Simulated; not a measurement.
# Ti2C: how settings move the results

This session on Ti2C sets out to sweep the length of the Broyden history, then see how the mixing preconditioner moves the results.

Program: an electronic-structure code. Level of theory: DFT r2SCAN, scalar-relativistic, plane waves, PAW. These are calculated values, not measurements.

1 further run of the same task is left out (set aside as unsound or not needed). Runs told in other sessions of the task aren't counted.

## (1) The structure to begin with

It takes space group R-3m (No. 166, trigonal). Conventional cell: a = 3.081 Å, b = 3.081 Å, c = 14.441 Å, α = 90.00°, β = 90.00°, γ = 120.00°. Ti (site symmetry 3m) has 3 C at 2.11 Å in its first shell of neighbours. C (site symmetry -3m) has 6 Ti at 2.11 Å in its first shell of neighbours.

Structure file:

```
CELL_PARAMETERS angstrom
1.54070 0.88952 4.81377
-1.54070 0.88952 4.81377
0.00000 -1.77905 4.81377
ATOMIC_POSITIONS crystal
Ti 0.24550 0.24550 0.24550
Ti 0.75450 0.75450 0.75450
C 0.50000 0.50000 0.50000
```

Source of the structure: the Materials Project (structure only). It is taken as it stands there.

## (2) The base run, which the others are set against

input.yaml

```yaml
crystal:
  lattice:
    - [1.540698181, 0.8895225095, 4.8137698526]
    - [-1.540698181, 0.8895225095, 4.8137698526]
    - [0.0, -1.779045019, 4.8137698526]
  atoms:
    - { symbol: Ti, position: [0.24549783, 0.24549783, 0.24549783] }
    - { symbol: Ti, position: [0.75450217, 0.75450217, 0.75450217] }
    - { symbol: C, position: [0.5, 0.5, 0.5] }
basis:
  ecutwfc: 500
kpoints:
  mp_grid: { grid: [18, 18, 18] }
hamiltonian:
  xc: r2scan
scf:
  occupations: { method: gaussian, width: 0.1 }
output:
  forces: true
  stress: true
  eigenvalues: true
  populations: true
  write_density: true
  write_potential: true
  elf: true
  volumetric_format: npy
```

Its results, from an earlier run: -1754.2125 eV/atom at zero smearing, pressure -0.50 GPa, largest force 0.084 eV/Å, no gap on the mesh, in 7 SCF cycles and 61 s.

## (3) Length of the Broyden history: 1

Edit input.yaml of step 2 so:

```diff
@@ -17,2 +17,6 @@
   occupations: { method: gaussian, width: 0.1 }
+  mixing: { ndim: 1, algorithm: broyden }
+  max_iter: 120
+  lower_state_search: "off"
+  initial_density: { chi_scale: 0, normalization: atom }
 output:
@@ -21,6 +25 @@
   eigenvalues: true
-  populations: true
-  write_density: true
-  write_potential: true
-  elf: true
-  volumetric_format: npy
```

Launch:

```
dft run input.yaml --threads 1 --pin off --max-ram 2560MiB --backend cpu --events-out ev --progress --plain --runs-dir out
```

The log of the run, shortened:

```text
Warning: RAYON_NUM_THREADS=1 ignored (pool sized by the plan → 1); use --threads N
[...]
Pseudopotentials: kind: paw
Pseudopotential: Ti, paw, valence charge 12, recommended cutoff 500 eV (meta_gga), Ti.paw
Pseudopotential: C, paw, valence charge 4, recommended cutoff 500 eV (meta_gga), C.paw
Functional definition: r2SCAN
[...]
Crystal: 3 atoms, lattice volume = 39.583 Å³
Basis set: ecut = 500 eV, 1013 PW (Γ), FFT grids on a1−a3, a2−a3, a3, exchange–correlation on 96×96×160 points (64 copies of the dense FFT grid, shifted against one another)
Bands: 18, of which v1, the nominal top of the filled ones, is band 14 counted from 1 (13 counted from 0)
Symmetry: 12 space group operations
Space group: R-3m (ITA 166), of the structure as read, at distance tolerance 3.4e-5 Å
k-points: 580 of 5832
[...]
SCF iter   1: F=-5252.433936 eV  HF=-5266.160019 eV  |F-HF|=1.37e1  |Δ(HF+E_count)|=         —  Δρ=1.53e-1  dr2=1.60e1  dr2_τ=1.00e0  ethr=3.10e-3  ⟨swp⟩=4.3  Hψ=46471  notcnv=0
[...]
SCF iter  15: F=-5262.642582 eV  HF=-5262.642582 eV  |F-HF|=8.12e-9  |Δ(HF+E_count)|=   9.03e-8  Δρ=9.97e-6  dr2=4.38e-8  dr2_τ=1.38e-9  ethr=3.57e-10  ⟨swp⟩=4.2  Hψ=33140  notcnv=0
[...]
SCF converged after 15 iterations
Stability not checked: this state was not tested for a lower state beside it, because the mixer in use, unlike msr1, does not test its closes by its own steps (another_mixer; see scf.mixing.algorithm and scf.lower_state_search)
Free energy (F): -5262.642582 eV
[...]
E sigma→0 (E₀):  -5262.637647 eV
Entropy (-TS):   -0.009870 eV (-3.290 meV/atom)
Fermi energy:    13.400301 eV
[...]
--- Forces (eV/Å), atoms counted from 1 ---
  atom   1  Ti     0.00000000    -0.00000000    -0.08383719
  atom   2  Ti     0.00000000     0.00000000     0.08383719
  atom   3  C      0.00000000     0.00000000    -0.00000000
[...]
--- Stress (GPa, compression-positive) ---
       -0.594935       0.000000      -0.000000
        0.000000      -0.594935      -0.000000
        0.000000      -0.000000      -0.312413
  P = ⅓ Tr σ = -0.5008 GPa (-5.008 kbar)
--- Band table (eV; the first three rows and the last of 580) ---
  k-point 0: bands = ["-45.8172", "-45.7135", "-21.3410", "-20.8154", "-20.8154", "-20.7595", "-20.7394", "-20.7394", "1.1029", "8.2353", "10.6127", "10.6127", "10.9699", "13.9477", "13.9477", "14.5170", "15.3906", "15.3906"]
[...]
```

It took 63 s on 1 thread of Oxide Virtual Turin-like (Zen 5), shared host; peak memory 0.79 GiB.

Read-out: -1754.2125 eV/atom at zero smearing, pressure -0.50 GPa, largest force 0.084 eV/Å and no gap on the mesh.

## (4) Length of the Broyden history set to 3

Edit input.yaml of step 3 so:

```diff
@@ -17,3 +17,3 @@
   occupations: { method: gaussian, width: 0.1 }
-  mixing: { ndim: 1, algorithm: broyden }
+  mixing: { ndim: 3, algorithm: broyden }
   max_iter: 120
```

Launch:

```
dft run input.yaml --threads 1 --pin off --max-ram 2560MiB --backend cpu --events-out ev --progress --plain --runs-dir out
```

The log of the run, shortened:

```text
Warning: RAYON_NUM_THREADS=1 ignored (pool sized by the plan → 1); use --threads N
[...]
Pseudopotentials: kind: paw
Pseudopotential: Ti, paw, valence charge 12, recommended cutoff 500 eV (meta_gga), Ti.paw
Pseudopotential: C, paw, valence charge 4, recommended cutoff 500 eV (meta_gga), C.paw
Functional definition: r2SCAN
[...]
Crystal: 3 atoms, lattice volume = 39.583 Å³
Basis set: ecut = 500 eV, 1013 PW (Γ), FFT grids on a1−a3, a2−a3, a3, exchange–correlation on 96×96×160 points (64 copies of the dense FFT grid, shifted against one another)
Bands: 18, of which v1, the nominal top of the filled ones, is band 14 counted from 1 (13 counted from 0)
Symmetry: 12 space group operations
Space group: R-3m (ITA 166), of the structure as read, at distance tolerance 3.4e-5 Å
k-points: 580 of 5832
[...]
Stability not checked: this state was not tested for a lower state beside it, because the mixer in use, unlike msr1, does not test its closes by its own steps (another_mixer; see scf.mixing.algorithm and scf.lower_state_search)
Free energy (F): -5262.642582 eV
[...]
E sigma→0 (E₀):  -5262.637646 eV
Entropy (-TS):   -0.009871 eV (-3.290 meV/atom)
Fermi energy:    13.400348 eV
[...]
--- Forces (eV/Å), atoms counted from 1 ---
  atom   1  Ti     0.00000000    -0.00000000    -0.08350673
  atom   2  Ti     0.00000000     0.00000000     0.08350673
  atom   3  C      0.00000000     0.00000000     0.00000000
[...]
--- Stress (GPa, compression-positive) ---
       -0.593949      -0.000000      -0.000000
        0.000000      -0.593949      -0.000000
        0.000000      -0.000000      -0.311898
  P = ⅓ Tr σ = -0.4999 GPa (-4.999 kbar)
--- Band table (eV; the first three rows and the last of 580) ---
  k-point 0: bands = ["-45.8172", "-45.7134", "-21.3409", "-20.8154", "-20.8154", "-20.7595", "-20.7394", "-20.7394", "1.1031", "8.2354", "10.6128", "10.6128", "10.9698", "13.9478", "13.9478", "14.5170", "15.3906", "15.3906"]
[...]
```

Wall time 50 s (1 thread of Oxide Virtual Turin-like (Zen 5), shared host); peak memory 0.77 GiB.

This run gives -1754.2125 eV/atom at zero smearing, pressure -0.50 GPa, largest force 0.084 eV/Å and no gap on the mesh.

## (5) Length of the Broyden history set to 5

Edit input.yaml of step 4 so:

```diff
@@ -17,3 +17,3 @@
   occupations: { method: gaussian, width: 0.1 }
-  mixing: { ndim: 3, algorithm: broyden }
+  mixing: { ndim: 5, algorithm: broyden }
   max_iter: 120
```

Launch:

```
dft run input.yaml --threads 1 --pin off --max-ram 2560MiB --backend cpu --events-out ev --progress --plain --runs-dir out
```

The log of the run, shortened:

```text
Warning: RAYON_NUM_THREADS=1 ignored (pool sized by the plan → 1); use --threads N
[...]
Pseudopotentials: kind: paw
Pseudopotential: Ti, paw, valence charge 12, recommended cutoff 500 eV (meta_gga), Ti.paw
Pseudopotential: C, paw, valence charge 4, recommended cutoff 500 eV (meta_gga), C.paw
Functional definition: r2SCAN
[...]
Crystal: 3 atoms, lattice volume = 39.583 Å³
Basis set: ecut = 500 eV, 1013 PW (Γ), FFT grids on a1−a3, a2−a3, a3, exchange–correlation on 96×96×160 points (64 copies of the dense FFT grid, shifted against one another)
Bands: 18, of which v1, the nominal top of the filled ones, is band 14 counted from 1 (13 counted from 0)
Symmetry: 12 space group operations
Space group: R-3m (ITA 166), of the structure as read, at distance tolerance 3.4e-5 Å
k-points: 580 of 5832
[...]
Stability not checked: this state was not tested for a lower state beside it, because the mixer in use, unlike msr1, does not test its closes by its own steps (another_mixer; see scf.mixing.algorithm and scf.lower_state_search)
Free energy (F): -5262.642582 eV
[...]
E sigma→0 (E₀):  -5262.637647 eV
Entropy (-TS):   -0.009870 eV (-3.290 meV/atom)
Fermi energy:    13.400281 eV
[...]
--- Forces (eV/Å), atoms counted from 1 ---
  atom   1  Ti    -0.00000000    -0.00000000    -0.08366555
  atom   2  Ti    -0.00000000     0.00000000     0.08366555
  atom   3  C      0.00000000     0.00000000     0.00000000
[...]
--- Stress (GPa, compression-positive) ---
       -0.594161       0.000000       0.000000
        0.000000      -0.594161      -0.000000
        0.000000      -0.000000      -0.312825
  P = ⅓ Tr σ = -0.5004 GPa (-5.004 kbar)
--- Band table (eV; the first three rows and the last of 580) ---
  k-point 0: bands = ["-45.8173", "-45.7135", "-21.3410", "-20.8154", "-20.8154", "-20.7595", "-20.7394", "-20.7394", "1.1028", "8.2353", "10.6127", "10.6127", "10.9699", "13.9477", "13.9477", "14.5169", "15.3905", "15.3905"]
[...]
```

It took 42 s on 1 thread of Oxide Virtual Turin-like (Zen 5), shared host; peak memory 0.79 GiB.

This run gives -1754.2125 eV/atom at zero smearing, pressure -0.50 GPa, largest force 0.084 eV/Å and no gap on the mesh.

## (6) Length of the Broyden history set to 16

Edit input.yaml of step 5 so:

```diff
@@ -17,3 +17,3 @@
   occupations: { method: gaussian, width: 0.1 }
-  mixing: { ndim: 5, algorithm: broyden }
+  mixing: { ndim: 16, algorithm: broyden }
   max_iter: 120
```

Launch:

```
dft run input.yaml --threads 1 --pin off --max-ram 2560MiB --backend cpu --events-out ev --progress --plain --runs-dir out
```

The log of the run, shortened:

```text
Warning: RAYON_NUM_THREADS=1 ignored (pool sized by the plan → 1); use --threads N
[...]
Pseudopotentials: kind: paw
Pseudopotential: Ti, paw, valence charge 12, recommended cutoff 500 eV (meta_gga), Ti.paw
Pseudopotential: C, paw, valence charge 4, recommended cutoff 500 eV (meta_gga), C.paw
Functional definition: r2SCAN
[...]
Crystal: 3 atoms, lattice volume = 39.583 Å³
Basis set: ecut = 500 eV, 1013 PW (Γ), FFT grids on a1−a3, a2−a3, a3, exchange–correlation on 96×96×160 points (64 copies of the dense FFT grid, shifted against one another)
Bands: 18, of which v1, the nominal top of the filled ones, is band 14 counted from 1 (13 counted from 0)
Symmetry: 12 space group operations
Space group: R-3m (ITA 166), of the structure as read, at distance tolerance 3.4e-5 Å
k-points: 580 of 5832
[...]
Stability not checked: this state was not tested for a lower state beside it, because the mixer in use, unlike msr1, does not test its closes by its own steps (another_mixer; see scf.mixing.algorithm and scf.lower_state_search)
Free energy (F): -5262.642582 eV
[...]
E sigma→0 (E₀):  -5262.637646 eV
Entropy (-TS):   -0.009870 eV (-3.290 meV/atom)
Fermi energy:    13.400229 eV
[...]
--- Forces (eV/Å), atoms counted from 1 ---
  atom   1  Ti    -0.00000000    -0.00000000    -0.08358556
  atom   2  Ti     0.00000000     0.00000000     0.08358556
  atom   3  C      0.00000000     0.00000000     0.00000000
[...]
--- Stress (GPa, compression-positive) ---
       -0.594689       0.000000      -0.000000
        0.000000      -0.594689      -0.000000
       -0.000000      -0.000000      -0.312785
  P = ⅓ Tr σ = -0.5007 GPa (-5.007 kbar)
--- Band table (eV; the first three rows and the last of 580) ---
  k-point 0: bands = ["-45.8174", "-45.7136", "-21.3410", "-20.8155", "-20.8155", "-20.7596", "-20.7395", "-20.7395", "1.1030", "8.2353", "10.6128", "10.6128", "10.9698", "13.9477", "13.9477", "14.5168", "15.3905", "15.3905"]
[...]
```

Run time: 46 s. Hardware: 1 thread of Oxide Virtual Turin-like (Zen 5), shared host; peak memory 0.78 GiB.

This run gives -1754.2125 eV/atom at zero smearing, pressure -0.50 GPa, largest force 0.084 eV/Å and no gap on the mesh.

(Continued in part 2 of 2.)
